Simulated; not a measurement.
# Rb2GeF6: one candidate structure

Aim: relax Rb2GeF6 from this start, structure listed in a database for this formula (Fm-3m, No. 225), and see where it ends.

Program: an electronic-structure code. Level of theory: DFT PBE, scalar-relativistic, plane waves, PAW. These are calculated values, not measurements.

**1. The starting structure**

The structure is cubic, space group Fm-3m (No. 225). Conventional cell: a = 8.443 Å, b = 8.443 Å, c = 8.443 Å, α = 90.00°, β = 90.00°, γ = 90.00°. Rb (site symmetry -43m) is surrounded by 12 F at 3.00 Å. Around Ge (site symmetry m-3m) lie 6 F at 1.81 Å. F (site symmetry 4mm) has 1 Ge at 1.81 Å as nearest neighbours.

As a file:

```cif
data_structure
_symmetry_space_group_name_H-M 'Fm-3m'
_symmetry_Int_Tables_number 225
_cell_length_a 8.4427
_cell_length_b 8.4427
_cell_length_c 8.4427
_cell_angle_alpha 90.000
_cell_angle_beta 90.000
_cell_angle_gamma 90.000
_cell_volume 601.78
loop_
_atom_site_label
_atom_site_type_symbol
_atom_site_symmetry_multiplicity
_atom_site_Wyckoff_symbol
_atom_site_fract_x
_atom_site_fract_y
_atom_site_fract_z
_atom_site_occupancy
Rb1 Rb 8 c 0.25000 0.25000 0.75000 1
Ge1 Ge 4 a 0.00000 0.00000 0.00000 1
F1 F 24 e 0.00000 0.00000 0.78545 1
```

This is candidate A: structure listed in a database for this formula (Fm-3m, No. 225).

**2. Quick check of gap, pressure and forces (candidate A)**

File input.yaml:

```yaml
crystal:
  lattice:
    - [0.0, 4.2213361194, 4.2213361194]
    - [4.2213361194, 0.0, 4.2213361194]
    - [4.2213361194, 4.2213361194, 0.0]
  atoms:
    - { symbol: Rb, position: [0.75, 0.75, 0.75] }
    - { symbol: Rb, position: [0.25, 0.25, 0.25] }
    - { symbol: Ge, position: [0.0, 0.0, 0.0] }
    - { symbol: F, position: [0.78544584, 0.78544584, 0.21455416] }
    - { symbol: F, position: [0.78544584, 0.21455416, 0.78544584] }
    - { symbol: F, position: [0.21455416, 0.78544584, 0.21455416] }
    - { symbol: F, position: [0.21455416, 0.21455416, 0.78544584] }
    - { symbol: F, position: [0.21455416, 0.78544584, 0.78544584] }
    - { symbol: F, position: [0.78544584, 0.21455416, 0.21455416] }
basis:
  ecutwfc: 420
kpoints:
  mp_grid: { grid: [4, 4, 4] }
hamiltonian:
  xc: pbe
scf:
  occupations: { method: gaussian, width: 0.1 }
  lower_state_search: "off"
output:
  forces: true
  stress: true
  eigenvalues: true
```

Run with:

```sh
$ dft run input.yaml --threads 1 --pin off --max-ram 2560MiB --backend cpu --events-out ev --progress --plain --runs-dir out
```

What it wrote:

```text
Warning: RAYON_NUM_THREADS=1 ignored (pool sized by the plan → 1); use --threads N
Engine: dft, x86_64-unknown-linux-gnu
Pseudopotentials: kind: paw
Pseudopotential: Rb, paw, valence charge 9, recommended cutoff 420 eV (normal), Rb.paw
Pseudopotential: Ge, paw, valence charge 14, recommended cutoff 420 eV (normal), Ge.paw
Pseudopotential: F, paw, valence charge 7, recommended cutoff 420 eV (normal), F.paw
Functional definition: PBE
  parameter kappa = 0.804
  parameter beta = 0.06672455060314922
  exchange = pbe_x(kappa = kappa, mu = beta*pi^2/3)
  correlation = pbe_c(beta = beta)
Crystal: 9 atoms, lattice volume = 150.446 Å³
Basis set: ecut = 420 eV, 2891 PW (Γ), exchange–correlation on 80×80×80 points (8 copies of the dense FFT grid, shifted against one another)
Bands: 46, of which v1, the nominal top of the filled ones, is band 37 counted from 1 (36 counted from 0)
Symmetry: 48 space group operations
Space group: Fm-3m (ITA 225), of the structure as read, at distance tolerance 5.3e-5 Å
k-points: 8 of 64
Non-local potential: Rb, projectors of the file, l = 0: 3, l = 1: 2, l = 2: 2
Non-local potential: Ge, projectors of the file, l = 0: 2, l = 1: 2, l = 2: 3, l = 3: 1
Non-local potential: F, projectors of the file, l = 0: 2, l = 1: 2, l = 2: 1
PAW form: soft (Blöchl's): semilocal exchange-correlation on the pseudo side does not see the compensation charge
PAW one-centre angular grid: Rb, 110 points (default); XC on 64 Gauss nodes
PAW one-centre angular grid: Ge, 590 points (default); XC on 64 Gauss nodes
PAW one-centre angular grid: F, 110 points (default); XC on 64 Gauss nodes
Initial density: superposition of atomic densities (neutral atoms: chi_scale 0, normalization atom), corrected by the library's trained network
Initial wavefunctions: pseudopotential atomic-orbital guess
Functional: x = pbe(κ = 0.804, μ = 0.2195149727645171), c = pbe(β = 0.06672455060314922)
SCF iter   1: F=—  HF=-15687.855849 eV  |F-HF|=—  |Δ(HF+E_count)|=         —  Δρ=7.73e-4  dr2=4.32e-4  ethr=1.77e-3  ⟨swp⟩=7.8  Hψ=1571  notcnv=0  defer=7
preconditioner: auto → Resta (q_TF=auto, 2.424 Å⁻¹)  ε∞=2.7  [insulator: Δε(μ)=6.416 eV  Ē_g=20.054 eV  σ=0.100 eV  W_gap=1.00  n_scr=26 (ndim 8)  ℏωp=26.0 eV  f_vac=0.169  D(μ)=0.00/eV (n_scr^D=0)  ε∞_Penn≈2.7]
SCF iter   2: F=—  HF=-15687.858588 eV  |F-HF|=—  |Δ(HF+E_count)|=   2.74e-3  Δρ=4.86e-4  dr2=1.40e-4  ethr=5.84e-7  ⟨swp⟩=3.2  Hψ=928  notcnv=0  defer=12
SCF iter   3: F=—  HF=-15687.858656 eV  |F-HF|=—  |Δ(HF+E_count)|=   6.84e-5  Δρ=2.53e-4  dr2=3.11e-5  ethr=1.89e-7  ⟨swp⟩=2.0  Hψ=470  notcnv=0
automatic band count: iteration 3 solves 44 bands in place of 46: the levels show a gap, and the empty bands left out lie too high to hold charge; the band table lists the bands solved (type scf.n_extra_bands for more)
SCF iter   4: F=—  HF=-15687.858678 eV  |F-HF|=—  |Δ(HF+E_count)|=   2.15e-5  Δρ=6.44e-5  dr2=4.29e-6  ethr=4.20e-8  ⟨swp⟩=2.0  Hψ=637  notcnv=0
SCF iter   5: F=—  HF=-15687.858676 eV  |F-HF|=—  |Δ(HF+E_count)|=   1.86e-6  Δρ=3.56e-5  dr2=1.59e-6  ethr=5.80e-9  ⟨swp⟩=2.0  Hψ=449  notcnv=0
SCF iter   6: F=—  HF=-15687.858675 eV  |F-HF|=—  |Δ(HF+E_count)|=   2.75e-7  Δρ=1.03e-5  dr2=1.45e-7  ethr=2.15e-9  ⟨swp⟩=2.0  Hψ=459  notcnv=0
SCF iter   7: F=-15687.858675 eV  HF=-15687.858675 eV  |F-HF|=2.37e-9  |Δ(HF+E_count)|=   3.27e-8  Δρ=2.05e-6  dr2=5.84e-9  ethr=1.35e-10  ⟨swp⟩=7.2  Hψ=1394  notcnv=0
SCF 1 converged in 7 iterations: F = -15687.858675 eV  dr2 = 5.84e-9
SCF converged after 7 iterations
Free energy (F): -15687.858675 eV
Harris-Foulkes:  -15687.858675 eV  (|F-HF|=2.37e-9)
Internal energy: -15687.858675 eV  (E = F + TS)
E sigma→0 (E₀):  -15687.858675 eV
Fermi energy:    4.250424 eV
--- Per-component energies (eV) ---
  E_band       = -596.584674
  E_kinetic    = 1742.356106
  E_local      = -8731.547394  (includes V_loc(G=0)·N_el)
  E_nonlocal   = 1213.957084
  E_hartree    = 3465.473097
  E_xc         = -817.237687
  E_vxc        = -954.844352  (∫ρ·V_xc dr)
  E_paw        = -8467.801958  (= ΣΔE_a)
  E_vpaw       = -797.467392  (= ΣTr[D̂ρ^β])
  E_aug_tail   = 0.012362  (compensation charges beyond the density's cutoff)
  E_ewald      = -4093.070284
  E_smearing   = -0.000000  (= −TS)
  E_closure    = 0.000000  (closes the sum)
  Σ components = -15687.858675   (vs F -15687.858675, Δ=0.00e0)
--- Forces (eV/Å), atoms counted from 1 ---
  atom   1  Rb    -0.00000000    -0.00000000    -0.00000000
  atom   2  Rb    -0.00000000     0.00000000     0.00000000
  atom   3  Ge     0.00000000    -0.00000000     0.00000000
  atom   4  F     -0.00000000     0.00000000    -0.42631859
  atom   5  F     -0.00000000    -0.42631859    -0.00000000
  atom   6  F     -0.00000000     0.42631859    -0.00000000
  atom   7  F     -0.00000000     0.00000000     0.42631859
  atom   8  F     -0.42631859     0.00000000    -0.00000000
  atom   9  F      0.42631859    -0.00000000     0.00000000
  max |Σ_I F_I| component: 1.11e-16 eV/Å
--- Stress (GPa, compression-positive) ---
        3.895882       0.000000       0.000000
       -0.000000       3.895882       0.000000
       -0.000000      -0.000000       3.895882
  P = ⅓ Tr σ = 3.8959 GPa (38.959 kbar)
--- Band table (eV; the first three rows and the last of 8) ---
  k-point 0: bands = ["-21.4486", "-21.4486", "-21.0419", "-20.8763", "-20.6708", "-20.6708", "-20.6708", "-19.8677", "-19.0211", "-19.0211", "-19.0211", "-17.8082", "-17.8082", "-5.3412", "-5.3412", "-5.3412", "-5.1023", "-5.0771", "-5.0771", "-5.0771", "-2.1000", "-2.1000", "-2.1000", "-0.4344", "-0.4344", "-0.4344", "0.1776", "0.1776", "0.3641", "0.3641", "0.3641", "0.5472", "0.5472", "0.5472", "1.0418", "1.0418", "1.0418", "7.4573", "11.0824", "11.1865", "11.1865", "11.4961", "11.4961", "11.4961"]
  k-point 1: bands = ["-21.4494", "-21.4494", "-21.0010", "-20.8863", "-20.6708", "-20.6708", "-20.6694", "-19.9082", "-19.0266", "-19.0163", "-19.0163", "-17.8148", "-17.8148", "-5.2728", "-5.2728", "-5.2043", "-5.0946", "-5.0799", "-5.0799", "-4.9481", "-2.2271", "-2.0674", "-2.0674", "-0.6250", "-0.4813", "-0.4813", "0.1130", "0.1130", "0.3097", "0.3101", "0.3101", "0.3971", "0.5207", "0.5207", "0.9899", "0.9899", "1.0040", "7.9898", "10.9204", "11.6154", "11.6154", "11.8270", "11.9720", "11.9720"]
  k-point 2: bands = ["-21.4501", "-21.4501", "-20.9356", "-20.9179", "-20.6707", "-20.6707", "-20.6684", "-19.9510", "-19.0320", "-19.0113", "-19.0113", "-17.8214", "-17.8214", "-5.1546", "-5.1546", "-5.1316", "-5.1316", "-5.0814", "-5.0097", "-4.8625", "-2.3588", "-2.0318", "-2.0318", "-0.8315", "-0.5322", "-0.5322", "0.0399", "0.0399", "0.0914", "0.2598", "0.2598", "0.4349", "0.4961", "0.4961", "0.9454", "0.9454", "0.9615", "8.6520", "10.6024", "12.2657", "12.4382", "12.4382", "12.5596", "12.5596"]
  k-point 7: bands = ["-21.4518", "-21.4494", "-20.9136", "-20.9136", "-20.6707", "-20.6690", "-20.6690", "-19.9838", "-19.0291", "-19.0114", "-19.0114", "-17.8361", "-17.8154", "-5.1831", "-5.1695", "-5.0853", "-5.0853", "-4.9408", "-4.9065", "-4.8641", "-2.1894", "-2.1357", "-2.1357", "-0.8015", "-0.8015", "-0.5606", "-0.0849", "0.0605", "0.2613", "0.2613", "0.2906", "0.2906", "0.3741", "0.4257", "0.8427", "0.9442", "0.9442", "8.9355", "11.5405", "11.6070", "11.6070", "12.6117", "12.6117", "13.1270"]
```

Run time: 1.8 s. Hardware: 1 thread of Intel Xeon 6975P-C (Granite Rapids), shared host; peak memory 0.45 GiB.

Read-out: pressure 3.9 GPa, largest force 0.43 eV/Å, gap on this mesh 6.42 eV. Stress or forces are large, so a loose relaxation on a coarse mesh comes first.

(Continued in part 2 of 4.)
